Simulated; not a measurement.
# CHClGe (singlet): one geometry, many settings

Aim: run CHClGe (singlet) at one geometry under a spread of methods and options, and see what each costs and gives.

The runs use an electronic-structure code, Gaussian basis; the settings change from run to run.

20 further runs of the same task are left out: 12 that didn't finish, 8 set aside as unsound or not needed.

### 1 The system

The geometry is a PBE0/def2-TZVP stationary point (not a proven minimum). No spin-orbit coupling is included. The filled d shell of Ge may be among the frozen orbitals whatever the setting's name suggests; the logs give the count.

4 atoms, charge 0, spin multiplicity 1.

Atoms are counted from 1 here; the program's logs count them from 0.

Bond lengths: Cl1–C2 1.734 Å, C2–Ge3 1.812 Å, C2–H4 1.087 Å. Angles: Cl1–C2–Ge3 120.3°, Cl1–C2–H4 112.8°, Ge3–C2–H4 126.9°.

### 2 BCCD/STO-3G

File in.yaml:

```yaml
crystal:
  periodic: [false, false, false]
  atoms:
    - {symbol: Cl, position_ang: [0.000000, -0.175004, 1.999233]}
    - {symbol: C, position_ang: [0.000000, 0.759281, 0.538339]}
    - {symbol: Ge, position_ang: [0.000000, -0.065528, -1.074810]}
    - {symbol: H, position_ang: [0.000000, 1.830346, 0.723794]}
basis:
  gaussian: {orbitals: STO-3G}
magnetization: {spin_polarized: false}
hamiltonian: {xc: {name: PBE}}
correlation: {method: bccd, electrons: all, diis_vectors: 12}
accuracy: high
scf: {lower_state_search: off}
```

Run with:

```
> dft run in.yaml --threads 1 --pin off --events-out ev --progress --plain --max-ram 2393MiB
```

Log, cut to the lines that bear on the results:

```text
Functional definition: PBE
  name "PBE"
  cite "Perdew, Burke & Ernzerhof, Phys. Rev. Lett. 77, 3865 (1996) doi:10.1103/PhysRevLett.77.3865"
  parent pbe
[...]
511 factors; integrals over basis functions are off by at most 4.8e-9 eV
[...]
mean field -69272.85703083 eV, -2545.7305410541 hartree, gradient 2.5e-8 eV, S^2 0.000000; 0 other end points of the search recorded, 0 dependent functions left out
reference -69229.69788541 eV, -2544.1444717141 hartree; 28, 28 occupied and 5, 5 virtual orbitals, 511 factors
second order -3.77865966 eV of doubles, -1.29010239 eV of singles
cycle   1  -5.12540281 eV  change   -1.4e-1 eV  update   1.0e-1
[...]
cycle  23  -5.58010741 eV  change   -1.1e-9 eV  update   3.6e-9
Total energy: -69235.27799282 eV, -2544.3495368791 hartree
Checks for a lower state left out: stability, starts, cluster_reference, orbital_swaps, neighbouring_geometries, increment
```

Run time: 12 s. Hardware: 1 thread of Intel Xeon at 2.50GHz, shared host.

From the report: correlation -5.5801 eV; largest double amplitude 0.26.

### 3 BCCD on RHF/cc-pVDZ

Changes to in.yaml since step 2:

```diff
@@ -8,7 +8,4 @@
 basis:
-  gaussian: {orbitals: STO-3G}
+  gaussian: {orbitals: cc-pVDZ}
 magnetization: {spin_polarized: false}
-hamiltonian: {xc: {name: PBE}}
-correlation: {method: bccd, electrons: all, diis_vectors: 12}
-accuracy: high
-scf: {lower_state_search: off}
+correlation: {method: bccd, electrons: valence}
```

Launched as before.

Log, cut to the lines that bear on the results:

```text
Functional definition: HF
  name "HF"
  cite "Fock, Z. Phys. 61, 126 (1930) doi:10.1007/BF01340294"
  parent pbe
[...]
701 factors; integrals over basis functions are off by at most 1.1e-3 eV
[...]
mean field -70020.62986372 eV, -2573.2106858043 hartree, gradient 3.1e-6 eV, S^2 0.000000; 0 other end points of the search recorded, 0 dependent functions left out; unrestricted orbitals would lower it
15 core orbitals not correlated: weight in the atoms' cores, before any rotation towards them, 1.000 or more for the frozen orbitals, at most 0.000 for the correlated occupied ones
reference -70020.62986372 eV, -2573.2106858043 hartree; 13, 13 occupied and 36, 36 virtual orbitals, 701 factors
second order -9.84038199 eV of doubles, -0.00000000 eV of singles
cycle   1  -10.24570463 eV  change   -4.1e-1 eV  update   9.2e-2
[...]
cycle  10  -10.65281975 eV  change    1.9e-5 eV  update   3.1e-5
Total energy: -70031.28268348 eV, -2573.6021697094 hartree
```

Run time: 14 s. Hardware: 1 thread of Intel Xeon at 2.50GHz, shared host.

From the report: correlation -10.6528 eV; largest double amplitude 0.15.

### 4 MP2 on RHF/cc-pVDZ

Changes to in.yaml since step 3:

```diff
@@ -8,4 +8,6 @@
 basis:
-  gaussian: {orbitals: cc-pVDZ}
+  gaussian: {orbitals: cc-pVDZ, fitting: {mean_field: def2-universal-jkfit}}
 magnetization: {spin_polarized: false}
-correlation: {method: bccd, electrons: valence}
+correlation: {method: mp2, electrons: outside_noble_gas}
+scf: {lower_state_search: light}
+output: {forces: true}
```

The command is unchanged.

Log, cut to the lines that bear on the results:

```text
Functional definition: HF
  name "HF"
  cite "Fock, Z. Phys. 61, 126 (1930) doi:10.1007/BF01340294"
  parent pbe
[...]
487 factors; integrals over basis functions are off by at most 2.5e-1 eV
[...]
mean field -70020.62690963 eV, -2573.2105772434 hartree, gradient 2.0e-6 eV, S^2 0.000000; 0 other end points of the search recorded, 0 dependent functions left out; unrestricted orbitals would lower it
20 core orbitals not correlated: weight in the atoms' cores, before any rotation towards them, 0.999 or more for the frozen orbitals, at most 0.001 for the correlated occupied ones
reference -70020.62690963 eV, -2573.2105772434 hartree; 8, 8 occupied and 36, 36 virtual orbitals, 487 factors
second order -9.34522608 eV of doubles, -0.00000000 eV of singles
[...]
Total energy: -70029.97213571 eV, -2573.5540079673 hartree
Atom 0 at     0.000000    -0.175004     1.999233 Å, force     0.000000    -0.399829     0.586575 eV/Å
Atom 1 at     0.000000     0.759281     0.538339 Å, force    -0.000000     0.271602     0.180002 eV/Å
Atom 2 at     0.000000    -0.065528    -1.074810 Å, force     0.000000    -0.375638    -0.782953 eV/Å
Atom 3 at     0.000000     1.830346     0.723794 Å, force    -0.000000     0.503865     0.016376 eV/Å
Dipole moment:    -0.000000     0.121788    -0.282328 e Å
```

Wall time 6 s (1 thread of Intel Xeon at 2.50GHz, shared host).

### 5 MP2 on RHF/cc-pVDZ

Changes to in.yaml since step 4:

```diff
@@ -8,6 +8,4 @@
 basis:
-  gaussian: {orbitals: cc-pVDZ, fitting: {mean_field: def2-universal-jkfit}}
+  gaussian: {orbitals: cc-pVDZ}
 magnetization: {spin_polarized: false}
-correlation: {method: mp2, electrons: outside_noble_gas}
-scf: {lower_state_search: light}
-output: {forces: true}
+correlation: {method: mp2, electrons: valence}
```

The command is unchanged.

Log:

```text
Functional definition: HF
  name "HF"
  cite "Fock, Z. Phys. 61, 126 (1930) doi:10.1007/BF01340294"
  parent pbe
  exchange = exact_x
  correlation = 0
701 factors; integrals over basis functions are off by at most 1.1e-3 eV
mean field evaluation 1: about -70019.0830 eV, gradient 1.9e1 eV
mean field evaluation 2: about -70019.1166 eV, gradient 1.9e1 eV
mean field evaluation 4: about -70020.5809 eV, gradient 2.8e0 eV
mean field evaluation 8: about -70020.6299 eV, gradient 9.3e-4 eV
mean field -70020.62986372 eV, -2573.2106858043 hartree, gradient 3.1e-6 eV, S^2 0.000000; 0 other end points of the search recorded, 0 dependent functions left out; unrestricted orbitals would lower it
mean field evaluation 16: about -70020.8407 eV, gradient 6.9e-2 eV
15 core orbitals not correlated: weight in the atoms' cores, before any rotation towards them, 1.000 or more for the frozen orbitals, at most 0.000 for the correlated occupied ones
reference -70020.62986372 eV, -2573.2106858043 hartree; 13, 13 occupied and 36, 36 virtual orbitals, 701 factors
second order -9.84038199 eV of doubles, -0.00000000 eV of singles
Total energy: -70030.47024571 eV, -2573.5723131723 hartree
```

It took 6.5 s on 1 thread of Intel Xeon at 2.50GHz, shared host.

### 6 HF/def2-mTZVP

Changes to in.yaml since step 5:

```diff
@@ -8,4 +8,6 @@
 basis:
-  gaussian: {orbitals: cc-pVDZ}
+  gaussian: {orbitals: def2-mTZVP, fitting: {mean_field: def2-universal-jkfit}}
 magnetization: {spin_polarized: false}
-correlation: {method: mp2, electrons: valence}
+hamiltonian: {xc: hf}
+accuracy: high
+output: {orbitals: {seedname: orbitals}}
```

Launched as before.

Log:

```text
Functional definition: HF
  name "HF"
  cite "Fock, Z. Phys. 61, 126 (1930) doi:10.1007/BF01340294"
  parent pbe
  exchange = exact_x
  correlation = 0
487 factors; integrals over basis functions are off by at most 3.3e-1 eV
mean field evaluation 1: about -70019.6968 eV, gradient 2.3e1 eV
mean field evaluation 2: about -70020.8626 eV, gradient 1.7e1 eV
mean field evaluation 4: about -70021.6530 eV, gradient 9.8e-1 eV
mean field evaluation 8: about -70021.6600 eV, gradient 2.3e-8 eV
mean field -70021.65995828 eV, -2573.2485410812 hartree, gradient 2.3e-8 eV, S^2 0.000000; 0 other end points of the search recorded, 0 dependent functions left out
reference -70021.65995828 eV, -2573.2485410812 hartree; 28, 28 occupied and 52, 52 virtual orbitals, 487 factors
Total energy: -70021.65995828 eV, -2573.2485410812 hartree
```

It took 2.9 s on 1 thread of Intel Xeon at 2.50GHz, shared host.

### 7 All runs side by side

```
                        level         correlated  functions  energy (eV)   time
BCCD/STO-3G (on PBE orbitals)                all         33  -69235.2780   12 s
          BCCD on RHF/cc-pVDZ            valence         64  -70031.2827   14 s
           MP2 on RHF/cc-pVDZ  outside noble gas         64  -70029.9721    6 s
           MP2 on RHF/cc-pVDZ            valence         64  -70030.4702  6.5 s
                HF/def2-mTZVP                            80  -70021.6600  2.9 s
```

### 8 Outcome

| quantity | value |
| --- | --- |
| runs | 5 |
| quickest | HF/def2-mTZVP, 2.9 s |
| slowest | BCCD on RHF/cc-pVDZ, 14 s |

In words: Total energies in different bases, with other cores or another treatment of relativity can't be set against each other. BCCD on RHF/cc-pVDZ took 5 times as long as HF/def2-mTZVP; the jobs differ in more than the method.
